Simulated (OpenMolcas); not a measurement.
# Ag²⁺ among point charges: CASSCF and CASPT2 levels and susceptibility

How does a field of 5 point charges split the states of Ag²⁺, and what χT follows?

Program: OpenMolcas 26.06. Level of theory: state-averaged CASSCF and CASPT2, spin-orbit coupling by RASSI with atomic mean-field integrals. These are calculated values, not measurements, unless marked.

## 1. The atom as given

- Species: Ag²⁺ (silver, Z = 47, 45 electrons)
- Basis: ANO-RCC-VDZP [6s5p3d1f], 43 functions
- Scalar Hamiltonian: DKH2, point nucleus
- Inactive shells: 1s 2s 2p 3s 3p 3d 4s 4p
- Active space: 9 electrons in 5 orbitals (4d)
- Some configurations of this space: 4d⁹
- Orbitals: optimised for each spin and parity, averaged over all roots

Outer shells as boxes (Hund's rule):

4d9
```
4d [↑↓][↑↓][↑↓][↑↓][↑ ]
```

The ion sits among 5 point charges of -2 e arranged as a trigonal bipyramid (D3h), 2.09 Å from the ion, with the axial distance 2.132 Å.

Each step is its own input file, run in one work folder so that later steps find the files of earlier ones. Labels, J, g values, rates, χT and fits are worked out afterwards by a script from the matrices that RASSI stores.

## 2. One- and two-electron integrals

File a.inp:

```
&GATEWAY
Coord
1

Ag 0.0 0.0 0.0
Basis=ANO-RCC-VDZP
Group=NoSym
NoMove
AngMom=0.0 0.0 0.0
AMFI
XField
5 Angstrom 0
2.090000 0.000000 0.000000 -2.000000
-1.045000 1.809993 0.000000 -2.000000
-1.045000 -1.809993 0.000000 -2.000000
0.000000 0.000000 2.131800 -2.000000
0.000000 0.000000 -2.131800 -2.000000
&SEWARD
```

The program printed:

```text
Basis set label: AG.ANO-RCC...6S5P3D1F.

      Electronic valence basis set:
      ------------------
      Associated Effective Charge  47.000000 au
      Associated Actual Charge     47.000000 au
      Nuclear Model: Point charge

      Shell  nPrim  nBasis  Cartesian Spherical Contaminant
         s      21       6        X
         p      18       5        X
         d      13       3                 X
         f       6       1                 X
                  Relativistic Douglas-Kroll-Hess integrals:
                    - DKH order of Hamiltonian: 2
                    - DKH order of Properties : 0
                  Atomic mean-field integrals
```

## 3. Reference wave functions, doublets, 5 roots

File a.inp:

```
&RASSCF
FileOrb=start.orb
Symmetry=1
Spin=2
nActEl=9 0 0
Inactive=18
Ras2=5
CIRoot=5 5 1
SDav=5
CIMx=300
Iter=120 100
PrWF=0.3
OrbListing=Nothing
MaxOrb=0
>>> COPY $Project.JobIph JOB001
```

start.orb holds the contracted functions of the basis, ordered by shell, or the orbitals of the step before.

The program printed (excerpt; [...] marks lines left out):

```text
[...]
      Number of active orbitals                  5
[...]
      Spin quantum number                      0.5
[...]
      Active orbitals                            5
[...]
      Number of CSFs                             5
      Number of root(s) required                 5
[...]
      Convergence after 12 iterations
[...]
      Natural orbitals and occupation numbers for root  1
      sym 1:   2.000000   2.000000   1.000000   2.000000   2.000000
      Natural orbitals and occupation numbers for root  2
      sym 1:   2.000000   1.000000   2.000000   2.000000   2.000000
      Natural orbitals and occupation numbers for root  3
      sym 1:   2.000000   1.000000   2.000000   2.000000   2.000000
::    RASSCF root number  1 Total energy:  -5315.96892511
::    RASSCF root number  2 Total energy:  -5315.94032363
::    RASSCF root number  3 Total energy:  -5315.94032363
::    RASSCF root number  4 Total energy:  -5315.93834637
::    RASSCF root number  5 Total energy:  -5315.93834637
```

## 4. RASSI: spin-orbit coupling between the states

File a.inp:

```
&RASSI
NrOfJobIphs=1 5
1 2 3 4 5
IphNames
JOB001
EJob
SpinOrbit
DIPRint=1.0
SOCoupling=1000.0
Subsets=2
Property=9
'ANGMOM' 1 'ANGMOM' 2 'ANGMOM' 3 'MLTPL  1' 1 'MLTPL  1' 2 'MLTPL  1' 3
'AMFI' 1 'AMFI' 2 'AMFI' 3
SOProperty=3
'ANGMOM' 1 'ANGMOM' 2 'ANGMOM' 3
```

The program printed (excerpt; [...] marks lines left out):

```text
SPIN-FREE ENERGIES:
  (Shifted by EMIN (a.u.) =      -5315.9689251147)
 SF State       Relative EMIN(au)   Rel lowest level(eV)    D:o, cm**(-1)      L_eff
     1             0.0000000000        0.0000000000              0.0000         2.0
     2             0.0286014829        0.7782859989           6277.2999         2.0
     3             0.0286014829        0.7782859989           6277.2999         2.0
     4             0.0305787422        0.8320899647           6711.2582         2.0
     5             0.0305787432        0.8320899912           6711.2584         2.0
     Dipole printing threshold changed to   1.00000000E+00
[...]
Eigenvalues of complex Hamiltonian:
   -----------------------------------
  (Shifted by EMIN (a.u.) =      -5315.9689251147)
 SO State       Relative EMIN(au)   Rel lowest level(eV)    D:o, cm**(-1)     J-value
     1            -0.0030253525        0.0000000000              0.0000         2.3
     2            -0.0030253525        0.0000000000              0.0000         2.3
     3             0.0207532311        0.6470482253           5218.7959         2.1
     4             0.0207532311        0.6470482253           5218.7959         2.1
     5             0.0224028498        0.6919366361           5580.8453         1.2
     6             0.0224028498        0.6919366361           5580.8453         1.2
     7             0.0357301584        1.0545911783           8505.8515         1.6
     8             0.0357301584        1.0545911783           8505.8515         1.6
     9             0.0424995643        1.2387960972           9991.5644         0.8
    10             0.0424995643        1.2387960972           9991.5644         0.8
Weights of the five most important spin-orbit-free states for each spin-orbit state.
[...]
```

These steps took 1.2 s in all on 1 thread, shared host.

Spin-free states, with their symmetry labels:

| state | degeneracy | E (cm-1) | free-ion L (%) |
| --- | --- | --- | --- |
| 2A1 | 1 | 0 | D (100) |
| 2E | 2 | 6277 | D (100) |
| 2E | 2 | 6711 | D (100) |

With spin-orbit coupling:

| E (cm-1) | Degeneracy | Label | 2S+1 | g |
| --- | --- | --- | --- | --- |
| 0.0 | 2 | E1/2 | 2 | 1.85 3.16 3.16 |
| 5219 | 2 | E3/2 | 2 | 0.00 0.00 3.65 |
| 5581 | 2 | E1/2 | 2 | 0.00 0.00 5.96 |
| 8506 | 2 | E1/2 | 2 | 0.15 1.16 1.16 |
| 9992 | 2 | E3/2 | 2 | 0.00 0.00 2.31 |

Labels of spin-orbit levels are those of the rotation subgroup (D3 for D3h). Principal g values are given for doublets only; a zero marks a field direction without first-order Zeeman splitting.

Powder χT (cm³ K/mol): 0.73 at 2 K, 0.73 at 5 K, 0.73 at 10 K, 0.73 at 20 K, 0.74 at 50 K, 0.75 at 100 K, 0.76 at 150 K, 0.76 at 200 K, 0.77 at 250 K, 0.78 at 300 K.

Orbitals of the lowest block (energies include the constant potential of the surroundings):

| shell | space | energy (hartree) | mean occupation | ⟨r²⟩ (bohr²) |
| --- | --- | --- | --- | --- |
| 1s | inactive | -940.3378 | 2.000 | 0.00127 |
| 2s | inactive | -140.2278 | 2.000 | 0.0213 |
| 2p | inactive | -125.4531 | 6.000 | 0.0169 |
| 3s | inactive | -25.7319 | 2.000 | 0.154 |
| 3p | inactive | -20.7402 | 6.000 | 0.155 |
| 3d | inactive | -12.8463 | 10.000 | 0.142 |
| 4s | inactive | -2.6380 | 2.000 | 0.953 |
| 4p | inactive | -1.1002 | 6.000 | 1.15 |
| 4d | RAS2 |  | 9.000 | 2.17 |

## 5. CASPT2: IPEA 0.25, imaginary shift 0.1 (closed shells correlated: 4s 4p)

File a.inp:

```
>>> COPY JOB001 $Project.JobIph
&CASPT2
Multistate=5 1 2 3 4 5
NoMult
Frozen=14
IPEA=0.25
Imaginary=0.1
MaxIter=60
WThr=0.0 0.3 0.05
PrWF=0.5
NoMix
```

The program printed:

```text
Orbital specifications:
      -----------------------

      Symmetry species                           1
                                                 a
      Frozen orbitals                           14
      Inactive orbitals                          4
      Active orbitals                            5
      Secondary orbitals                        20
      Deleted orbitals                           0
      Number of basis functions                 43
Type of calculation                        SS-CASPT2
      Fock operator                              state-specific
      IPEA shift                                 0.25
      Real shift                                 0.00
      Imaginary shift                            0.10
      The input orbitals will be transformed to quasi-canonical
Reference energy:       -5315.9689251147
      E2 (Non-variational):      -0.3419876347
      Shift correction:          -0.0001441514
      E2 (Variational):          -0.3421317861
      Total energy:           -5316.3110569008
      Residual norm:              0.0000001243
      Reference weight:           0.93922
      Contributions to the CASPT2 correlation energy
      Active & Virtual Only:         -0.1942524095
      One Inactive Excited:          -0.1104847283
      Two Inactive Excited:          -0.0372504968
Reference energy:       -5315.9403236318
      E2 (Non-variational):      -0.3402074883
      Shift correction:          -0.0001351539
      E2 (Variational):          -0.3403426422
      Total energy:           -5316.2806662740
      Residual norm:              0.0000005608
      Reference weight:           0.93978
      Contributions to the CASPT2 correlation energy
      Active & Virtual Only:         -0.1930082831
      One Inactive Excited:          -0.1100232040
      Two Inactive Excited:          -0.0371760012
::    CASPT2 Root  1     Total energy:  -5316.31105690
::    CASPT2 Root  2     Total energy:  -5316.28066627
::    CASPT2 Root  3     Total energy:  -5316.28066657
::    CASPT2 Root  4     Total energy:  -5316.27851684
::    CASPT2 Root  5     Total energy:  -5316.27883133
```

This run took 0.47 s in all on 1 thread, shared host.

SS-CASPT2: lowest energy less the reference's lowest, -0.3421 hartree; reference weights 0.939 to 0.940.

Spin-free states, with their symmetry labels:

| state | degeneracy | E (cm-1) | free-ion L (%) |
| --- | --- | --- | --- |
| 2A1 | 1 | 0 | D (100) |
| 2E | 2 | 6670 | D (100) |
| 2E | 2 | 7107 | D (100) |

With spin-orbit coupling:

| E (cm-1) | Degeneracy | Label | 2S+1 | g |
| --- | --- | --- | --- | --- |
| 0 | 2 | E1/2 | 2 | 1.86 3.12 3.12 |
| 5580 | 2 | E3/2 | 2 | 0.00 0.00 3.65 |
| 5950 | 2 | E1/2 | 2 | 0.00 0.00 5.96 |
| 8840 | 2 | E1/2 | 2 | 0.14 1.12 1.12 |
| 10360 | 2 | E3/2 | 2 | 0.00 0.00 2.31 |

Powder χT (cm³ K/mol): 0.72 at 2 K, 0.72 at 5 K, 0.72 at 10 K, 0.72 at 20 K, 0.72 at 50 K, 0.73 at 100 K, 0.74 at 150 K, 0.75 at 200 K, 0.76 at 250 K, 0.76 at 300 K.

## 6. The methods side by side

A. CASSCF
B. SS-CASPT2, IPEA 0.25, imaginary shift 0.1 (closed shells correlated: 4s 4p)

| method | ground state | first state of that spin (cm-1) | first gap with spin-orbit (cm-1) | χT at 300 K |
| --- | --- | --- | --- | --- |
| A | 2A1 | 2E 6277 | 5218.8 | 0.78 |
| B | 2A1 | 2E 6670 | 5582.6 | 0.76 |

## 7. What came out

```
                                            quantity                                                                        value
                                              method  SS-CASPT2, IPEA 0.25, imaginary shift 0.1 (closed shells correlated: 4s 4p)
                              spin-free ground state                                              2A1, 1-fold in its orbital part
first state of the same spin within the active space                                                              2E at 6670 cm⁻¹
                                        lowest level                                            2-fold E1/2, g = 1.86, 3.12, 3.12
                                          next level                                                                  5582.6 cm⁻¹
                                         χT at 300 K                                                               0.76 cm³ K/mol
                           effective moment at 300 K                                                                      2.47 μB
```

Cost by method:

| method | time of its own steps | time with the reference |
| --- | --- | --- |
| A. CASSCF | 1.2 s | 1.2 s |
| B. SS-CASPT2, IPEA 0.25, imaginary shift 0.1, +4s 4p | 0.47 s | 1.7 s |

Times are of one thread on a shared host.

What this shows: The spin-free ground state (2A1) comes to 100 % from free-ion D terms and keeps the highest spin of the shell. χT at 300 K is 0.76, against 0.38 cm³ K/mol for the spin alone, so orbital moment adds to it. CASPT2 does not keep the components of a term degenerate, and the means are used. The field of point charges can differ much from that of real complexes. This is an electrostatic model: the charges have no orbitals.
